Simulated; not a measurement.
# Ga: response to strain

Aim: deform Ga (zz strain of -3 %) and compute stress, forces and field gradients with LAPW, PAW and all-electron datasets made for the crystal.

Method: DFT LDA, scalar-relativistic.

## Step 1: The starting structure

Symmetry: Cmcm, No. 63, orthorhombic system. The conventional cell has a = 2.900 Å, b = 8.130 Å, c = 3.170 Å, α = 90.00°, β = 90.00°, γ = 90.00°. Ga (site symmetry m2m) is surrounded by 8 Ga at 2.68 to 2.90 Å.

Structure file:

```cif
data_structure
_symmetry_space_group_name_H-M 'Cmcm'
_symmetry_Int_Tables_number 63
_cell_length_a 2.9000
_cell_length_b 8.1300
_cell_length_c 3.1700
_cell_angle_alpha 90.000
_cell_angle_beta 90.000
_cell_angle_gamma 90.000
_cell_volume 74.74
loop_
_atom_site_label
_atom_site_type_symbol
_atom_site_symmetry_multiplicity
_atom_site_Wyckoff_symbol
_atom_site_fract_x
_atom_site_fract_y
_atom_site_fract_z
_atom_site_occupancy
Ga1 Ga 4 c 0.50000 0.63300 0.25000 1
```

The file gives the conventional cell by its symmetry; the runs use the cell typed in the input.

Atoms are numbered in the order of the input: Ga1, Ga2.

## Step 2: After the deformation

Space group Cmcm before, Cmcm after.

## Step 3: Full-potential LAPW

Input file input.yaml:

```yaml
crystal:
  lattice:
    - [1.45, -4.065, 0.0]
    - [1.45, 4.065, 0.0]
    - [0.0, 0.0, 3.0749]
  atoms:
    - { symbol: Ga, position: [0.867, 0.133, 0.25] }
    - { symbol: Ga, position: [0.133, 0.867, 0.75] }
kpoints:
  mp_grid: { grid: [12, 12, 10] }
  band_path:
    path:
      - [0.0, 0.0, 0.0]
      - [-0.5, 0.5, 0.0]
      - [-0.2818093587, 0.7181906413, 0.0]
      - [0.2818093587, 0.2818093587, 0.0]
      - [0.0, 0.0, 0.0]
      - [0.0, 0.0, 0.5]
      - [0.2818093587, 0.2818093587, 0.5]
      - [-0.2818093587, 0.7181906413, 0.5]
      - [-0.5, 0.5, 0.5]
    npoints: 5
scf:
  occupations: { method: fermi_dirac, width: 0.08 }
hamiltonian:
  xc: lda
  pseudopotentials: { kind: all_electron, lapw: { basis_error: 0.001 } }
output:
  forces: true
  stress: true
  eigenvalues: true
```

Launch:

```sh
dft run input.yaml --threads 1 --pin off --max-ram 3072MiB --backend cpu --events-out ev --progress --plain --runs-dir out
```

The program printed, cut to the lines that bear on the results:

```text
LAPW: plane waves up to 8.337 Å⁻¹, error target 1.0e-3 eV per atom; small_component_spin mean_spin; Ga in spheres of 1.327 Å, 21 of its electrons in bands, Dirac shells []
[...]
Pseudopotentials: kind: all_electron
Pseudopotential: Ga, LAPW, valence charge 21, Koelling and Harmon's equation, gaussian nucleus
Functional definition: SPW92
[...]
Crystal: 2 atoms, lattice volume = 36.248 Å³
Basis set: ecut = 264.78567919046765 eV, 341 PW (Γ), FFT grids on a1+a2, a2, a3, exchange–correlation at level 2
Bands: 26, of which v1, the nominal top of the filled ones, is band 21 counted from 1 (20 counted from 0)
Symmetry: 8 space group operations
Space group: Cmcm (ITA 63), of the structure as read, at distance tolerance 3.3e-5 Å
k-points: 258 of 1440
[...]
SCF iter   1: F=—  HF=-105647.833826 eV  |F-HF|=—  |Δ(HF+E_count)|=         —  Δρ=1.28e-2  dr2=3.99e-2  ethr=9.46e-5  ⟨swp⟩=3.0  Hψ=45047  notcnv=0
[...]
SCF iter   8: F=-105647.744183 eV  HF=-105647.744183 eV  |F-HF|=4.10e-9  |Δ(HF+E_count)|=   8.06e-8  Δρ=6.98e-6  dr2=1.74e-8  ethr=8.07e-10  ⟨swp⟩=2.0  Hψ=18921  notcnv=0
[...]
NSCF: frozen V_eff on 41 k-points
SCF converged after 8 iterations
Free energy (F): -105647.744183 eV
[...]
E sigma→0 (E₀):  -105647.735631 eV
Entropy (-TS):   -0.017105 eV (-8.552 meV/atom)
Fermi energy:    12.077472 eV
[...]
--- Forces (eV/Å), atoms counted from 1 ---
  atom   1  Ga    -0.00000000     0.20056790     0.00000000
  atom   2  Ga     0.00000000    -0.20056790    -0.00000000
[...]
--- Stress (GPa, compression-positive) ---
       -4.641871       0.000000       0.000000
        0.000000      -1.174654      -0.000000
        0.000000      -0.000000      -0.550593
  P = ⅓ Tr σ = -2.1224 GPa (-21.224 kbar)
--- Band table (eV; the first three rows and the last of 258) ---
  k-point 0: bands = ["-130.8787", "-130.8776", "-82.1101", "-82.1051", "-82.1002", "-82.0993", "-82.0932", "-82.0832", "-3.2134", "-3.1633", "-3.0983", "-3.0806", "-2.8917", "-2.8627", "-2.8385", "-2.8352", "-2.8162", "-2.6493", "0.5795", "9.5722", "10.3066", "15.5570", "19.3929", [...]
[...]
```

It took 53 s on 1 thread of Arm Neoverse V2, shared host; peak memory 0.65 GiB.

Result: pressure -2.12 GPa; no gap; largest force 0.201 eV/Å.

## Step 4: PAW on the default files

Input file input.yaml:

```yaml
crystal:
  lattice:
    - [1.45, -4.065, 0.0]
    - [1.45, 4.065, 0.0]
    - [0.0, 0.0, 3.0749]
  atoms:
    - { symbol: Ga, position: [0.867, 0.133, 0.25] }
    - { symbol: Ga, position: [0.133, 0.867, 0.75] }
kpoints:
  mp_grid: { grid: [12, 12, 10] }
scf:
  occupations: { method: fermi_dirac, width: 0.08 }
hamiltonian:
  xc: lda
  pseudopotentials: { kind: paw }
output:
  forces: true
  stress: true
  eigenvalues: true
  efg: { contact_densities: true }
```

Launch:

```sh
dft run input.yaml --threads 1 --pin off --max-ram 3072MiB --backend cpu --events-out ev --progress --plain --runs-dir out
```

The program printed, cut to the lines that bear on the results:

```text
[...]
Pseudopotentials: kind: paw
Pseudopotential: Ga, paw, valence charge 13, recommended cutoff 420 eV (normal)
[... 1 set-up line as earlier in the session ...]
[...]
Crystal: 2 atoms, lattice volume = 36.248 Å³
Basis set: ecut = 420 eV, 711 PW (Γ)
Bands: 17, of which v1, the nominal top of the filled ones, is band 13 counted from 1 (12 counted from 0)
[... 2 set-up lines as earlier in the session ...]
k-points: 258 of 1440
[...]
SCF iter   1: F=—  HF=-7413.865113 eV  |F-HF|=—  |Δ(HF+E_count)|=         —  Δρ=6.10e-3  dr2=5.04e-3  ethr=1.77e-3  ⟨swp⟩=5.2  Hψ=20289  notcnv=0
[...]
SCF iter   8: F=-7413.862666 eV  HF=-7413.862666 eV  |F-HF|=7.57e-9  |Δ(HF+E_count)|=   2.40e-7  Δρ=4.09e-6  dr2=3.01e-9  ethr=3.85e-10  ⟨swp⟩=5.3  Hψ=19252  notcnv=0
[...]
SCF converged after 8 iterations
Free energy (F): -7413.862666 eV
[...]
  atom   1  Ga     0.00000000     0.20145282    -0.00000000
  atom   2  Ga    -0.00000000    -0.20145282     0.00000000
[...]
--- Stress (GPa, compression-positive) ---
       -4.682824       0.000000       0.000000
        0.000000      -1.228754      -0.000000
        0.000000      -0.000000      -0.596859
  P = ⅓ Tr σ = -2.1695 GPa (-21.695 kbar)
--- PAW observables at the nuclei: V_zz in 10²¹ V/m², potentials from the cell's mean, atoms counted from 1 ---
  atom   1  Ga V_zz =    -2.880614   η = 0.0943   by run symmetry: allowed
            electrostatic potential = -4133.511139 V   contact ρ = 186492.486903 e/Å³
  atom   2  Ga V_zz =    -2.880614   η = 0.0943   by run symmetry: allowed
            electrostatic potential = -4133.511139 V   contact ρ = 186492.486903 e/Å³
--- Band table (eV; the first three rows and the last of 258) ---
  k-point 0: bands = ["-5.3762", "-5.3261", "-5.2609", "-5.2429", "-5.0545", "-5.0261", "-5.0013", "-4.9985", "-4.9797", "-4.8130", "-1.5644", "7.4238", "8.1625", "13.4094", "17.2430", "17.4650", "18.4214"]
[...]
```

Wall time 9.2 s (1 thread of Arm Neoverse V2, shared host); peak memory 0.41 GiB.

In short: pressure -2.17 GPa; no gap; largest force 0.201 eV/Å; Vzz Ga1 -2.88 (η = 0.09) (10²¹ V/m²).

## Step 5: Datasets made for this crystal

Changes to input.yaml since step 4:

```diff
@@ -14,3 +14,3 @@
   xc: lda
-  pseudopotentials: { kind: paw }
+  pseudopotentials: { kind: all_electron, datasets: crystal }
 output:
```

Launch:

```sh
dft run input.yaml --threads 1 --pin off --max-ram 3072MiB --backend cpu --events-out ev --progress --plain --runs-dir out
```

The program printed:

```text
hamiltonian.pseudopotentials.datasets: crystal makes datasets for this crystal and solves the spheres of its atoms anew in each pass: cutoff 260.0 eV, the density's 1040.0 eV; for an error of 0.50 meV an atom under PBE, 1.0 meV for the cell; an energy difference from a run of another recipe may be off by several times the error for the cell, under r2SCAN by more, where some 0.1 meV an atom stays at smaller errors; Ga in spheres of 1.323 Å, 13 of its electrons in bands
Engine: dft
[... 1 set-up line as earlier in the session ...]
Pseudopotential: Ga, paw, valence charge 13, recommended cutoff 260 eV (normal), Koelling and Harmon's equation, gaussian nucleus
[... 1 set-up line as earlier in the session ...]
  exchange = slater_x
  correlation = pw_c
Crystal: 2 atoms, lattice volume = 36.248 Å³
Basis set: ecut = 260 eV, 337 PW (Γ)
Bands: 17, of which v1, the nominal top of the filled ones, is band 13 counted from 1 (12 counted from 0)
[... 2 set-up lines as earlier in the session ...]
k-points: 258 of 1440
Non-local potential: Ga, projectors of the file, l = 0: 1, l = 1: 1, l = 2: 2
PAW form: soft (Blöchl's): semilocal exchange-correlation on the pseudo side does not see the compensation charge
PAW one-centre angular grid: Ga, 590 points (default); XC on its mesh's 1905 points in the sphere
Initial density: superposition of atomic densities (neutral atoms: chi_scale 0, normalization atom)
Initial wavefunctions: pseudopotential atomic-orbital guess
Functional: x = slater, c = lda
iter 1 solved again at ethr=5.56e-4 eV; its pass at ethr=1.00e-1 eV (dr2=1.44e-1 eV) is discarded
SCF iter   1: F=—  HF=-105647.798754 eV  |F-HF|=—  |Δ(HF+E_count)|=         —  Δρ=1.95e-2  dr2=1.34e-1  ethr=5.56e-4  ⟨swp⟩=3.9  Hψ=22748  notcnv=0
preconditioner: auto → Kerker (q_TF=auto, 2.581 Å⁻¹)  [metal: Δε(μ)=0.044 eV  Ē_g=16.773 eV  σ=0.080 eV  W_gap=0.14  n_scr=12 (ndim 8)  ℏωp=31.4 eV  f_vac=0.000  D(μ)=0.81/eV (n_scr^D=2)]
SCF iter   2: F=—  HF=-105647.761055 eV  |F-HF|=—  |Δ(HF+E_count)|=   3.77e-2  Δρ=1.26e-2  dr2=5.59e-2  ethr=5.14e-4  ⟨swp⟩=2.0  Hψ=7837  notcnv=0  defer=2
iter 3 solved again at ethr=2.04e-5 eV; its pass at ethr=2.15e-4 eV (dr2=5.30e-3 eV) is discarded
SCF iter   3: F=—  HF=-105647.746753 eV  |F-HF|=—  |Δ(HF+E_count)|=   1.43e-2  Δρ=3.79e-3  dr2=5.31e-3  ethr=2.04e-5  ⟨swp⟩=2.0  Hψ=18089  notcnv=0
SCF iter   4: F=—  HF=-105647.745226 eV  |F-HF|=—  |Δ(HF+E_count)|=   1.53e-3  Δρ=1.56e-3  dr2=8.84e-4  ethr=2.04e-5  ⟨swp⟩=3.0  Hψ=10130  notcnv=0
SCF iter   5: F=—  HF=-105647.744881 eV  |F-HF|=—  |Δ(HF+E_count)|=   3.45e-4  Δρ=1.08e-3  dr2=4.47e-4  ethr=3.40e-6  ⟨swp⟩=2.0  Hψ=9427  notcnv=0  defer=2
SCF iter   6: F=—  HF=-105647.744687 eV  |F-HF|=—  |Δ(HF+E_count)|=   1.94e-4  Δρ=3.98e-4  dr2=6.23e-5  ethr=1.72e-6  ⟨swp⟩=3.0  Hψ=8688  notcnv=0  defer=1
SCF iter   7: F=—  HF=-105647.744657 eV  |F-HF|=—  |Δ(HF+E_count)|=   2.95e-5  Δρ=7.34e-5  dr2=2.24e-6  ethr=2.40e-7  ⟨swp⟩=3.0  Hψ=10104  notcnv=0
SCF iter   8: F=—  HF=-105647.744657 eV  |F-HF|=—  |Δ(HF+E_count)|=   1.37e-7  Δρ=8.50e-6  dr2=2.24e-8  ethr=8.63e-9  ⟨swp⟩=3.0  Hψ=11038  notcnv=0
SCF iter   9: F=—  HF=-105647.744657 eV  |F-HF|=—  |Δ(HF+E_count)|=   3.91e-8  Δρ=5.22e-6  dr2=1.04e-8  ethr=8.62e-11  ⟨swp⟩=2.9  Hψ=8383  notcnv=0
SCF iter  10: F=-105647.744657 eV  HF=-105647.744657 eV  |F-HF|=4.07e-10  |Δ(HF+E_count)|=   4.47e-8  Δρ=5.58e-7  dr2=1.32e-10  ethr=4.02e-11  ⟨swp⟩=3.0  Hψ=11256  notcnv=0
38 of the run's printed levels, from 16.10 eV on, may lie off, as they stand: their residual norms reach 0.016 eV (residual_norms_ev in the JSON report holds each one's)
SCF 1 converged in 10 iterations: F = -105647.744658 eV  dr2 = 1.32e-10
  Residual-converged pass: ⟨swp⟩=1.3  Hψ=4494  notcnv=0  max |occ|·‖R‖ = 5.2e-6 eV (tolerance 5.3e-6 eV)  dr2=1.29e-10  dr2_onsite=6.67e-10  max |Δocc| = 7.7e-10
SCF converged after 10 iterations
Free energy (F): -105647.744658 eV
Harris-Foulkes:  -105647.744658 eV  (|F-HF|=4.07e-10)
Internal energy: -105647.727554 eV  (E = F + TS)
E sigma→0 (E₀):  -105647.736106 eV
Entropy (-TS):   -0.017104 eV (-8.552 meV/atom)
Past the cutoff: the bands carry plane waves up to 1.75 times it, of which those up to 1.5 times it add -0.000221 eV an atom, each by itself; the spheres take 0.000436 eV an atom off the energy for waves past 1.75 times it
By the cutoff:   a pressure is off by up to 0.009 GPa (1.2 times the spheres' own share and the shells' term, over an atom's volume, and 0.004 GPa: a bound that held against runs at twice the plane waves)
Past the cutoffs: a stress includes 0.0016 GPa for waves and charges beyond them, in addition to the slope of what the spheres take
In the spheres:  the bands' charges fall short by 2.1e-6 e at most (sound up to 1e-3)
Fermi energy:    12.077505 eV
--- Per-component energies (eV) ---
  The terms above E_closure are by the made datasets' own strengths, without shells solved beside the bands.
--- Forces (eV/Å), atoms counted from 1 ---
  atom   1  Ga     0.00000000     0.20057425    -0.00000000
  atom   2  Ga    -0.00000000    -0.20057425     0.00000000
  max |Σ_I F_I| component: 0.00e0 eV/Å
--- Stress (GPa, compression-positive) ---
       -4.645155       0.000000       0.000000
        0.000000      -1.175237      -0.000000
        0.000000      -0.000000      -0.552669
  P = ⅓ Tr σ = -2.1244 GPa (-21.244 kbar)
--- PAW observables at the nuclei: V_zz in 10²¹ V/m², potentials from the cell's mean, atoms counted from 1 ---
  atom   1  Ga V_zz =    -2.881811   η = 0.0943   by run symmetry: allowed
            electrostatic potential = -4130.088264 V   contact ρ = 186559.102143 e/Å³
  atom   2  Ga V_zz =    -2.881811   η = 0.0943   by run symmetry: allowed
            electrostatic potential = -4130.088264 V   contact ρ = 186559.102143 e/Å³
--- Band table (eV; the first three rows and the last of 258) ---
  k-point 0: bands = ["-3.2131", "-3.1634", "-3.0979", "-3.0808", "-2.8920", "-2.8620", "-2.8387", "-2.8352", "-2.8155", "-2.6494", "0.5795", "9.5721", "10.3067", "15.5571", "19.3929", "19.6139", "20.5703"]
  k-point 1: bands = ["-3.1907", "-3.1756", "-3.0958", "-3.0619", "-2.9097", "-2.8959", "-2.8331", "-2.8091", "-2.8019", "-2.6677", "0.7408", "9.7626", "10.3426", "14.0239", "19.7668", "20.7110", "21.3011"]
  k-point 2: bands = ["-3.1933", "-3.1297", "-3.0950", "-3.0233", "-2.9437", "-2.9387", "-2.8304", "-2.7786", "-2.7778", "-2.7143", "1.2280", "10.0345", "10.3263", "12.2531", "20.1988", "20.2131", "20.2520"]
  k-point 257: bands = ["-3.1464", "-3.1464", "-3.0376", "-3.0376", "-2.9155", "-2.9155", "-2.8325", "-2.8325", "-2.7720", "-2.7720", "6.5312", "6.5312", "7.7766", "7.7766", "21.6101", "21.6101", "23.3745"]
  guard bands above this table: 0 of the run's 17 bands, where the rule asks 2: the bands that hold charge and the lowest empty level above them stay in the table. A level can be missing at the table's top as with no guard band: raise scf.n_extra_bands
```

Wall time 23 s (1 thread of Arm Neoverse V2, shared host); peak memory 0.55 GiB.

In short: pressure -2.12 GPa; largest force 0.201 eV/Å; Vzz Ga1 -2.88 (η = 0.09) (10²¹ V/m²).

## Step 6: Stress and forces compared

Stress (GPa, compression positive):

```tsv
method	xx	yy	zz	yz	xz	xy
LAPW	-4.64	-1.17	-0.55	0.00	0.00	0.00
PAW	-4.68	-1.23	-0.60	0.00	0.00	0.00
crystal datasets	-4.65	-1.18	-0.55	0.00	0.00	0.00
```

Forces (eV/Å):

```tsv
atom	LAPW x	LAPW y	LAPW z	PAW x	PAW y	PAW z	crystal datasets x	crystal datasets y	crystal datasets z
Ga1	0.000	0.201	0.000	0.000	0.201	0.000	0.000	0.201	0.000
Ga2	0.000	-0.201	0.000	0.000	-0.201	0.000	0.000	-0.201	0.000
```

| method | pressure (GPa) | largest force (eV/Å) | Vzz Ga1 (10²¹ V/m²) | SCF cycles, all passes |
| --- | --- | --- | --- | --- |
| LAPW | -2.12 | 0.201 | – | 8 |
| PAW | -2.17 | 0.201 | -2.88 | 8 |
| crystal datasets | -2.12 | 0.201 | -2.88 | 10 |

## Step 7: Results

| quantity | value |
| --- | --- |
| pressure | LAPW -2.12, PAW -2.17, crystal datasets -2.12 GPa |
| largest shear or deviatoric stress (LAPW) | 2.52 GPa |

In words: The largest part of the stress beyond the pressure is 2.52 GPa in size, in the xx component; the atoms are carried along and not relaxed. No run of the undeformed cell stands beside it, so the pressure holds what the given cell had before the change. PAW: stress within 0.05 GPa of LAPW, forces within 1 meV/Å. Crystal datasets: stress within 0.01 GPa of LAPW, forces within 1 meV/Å.
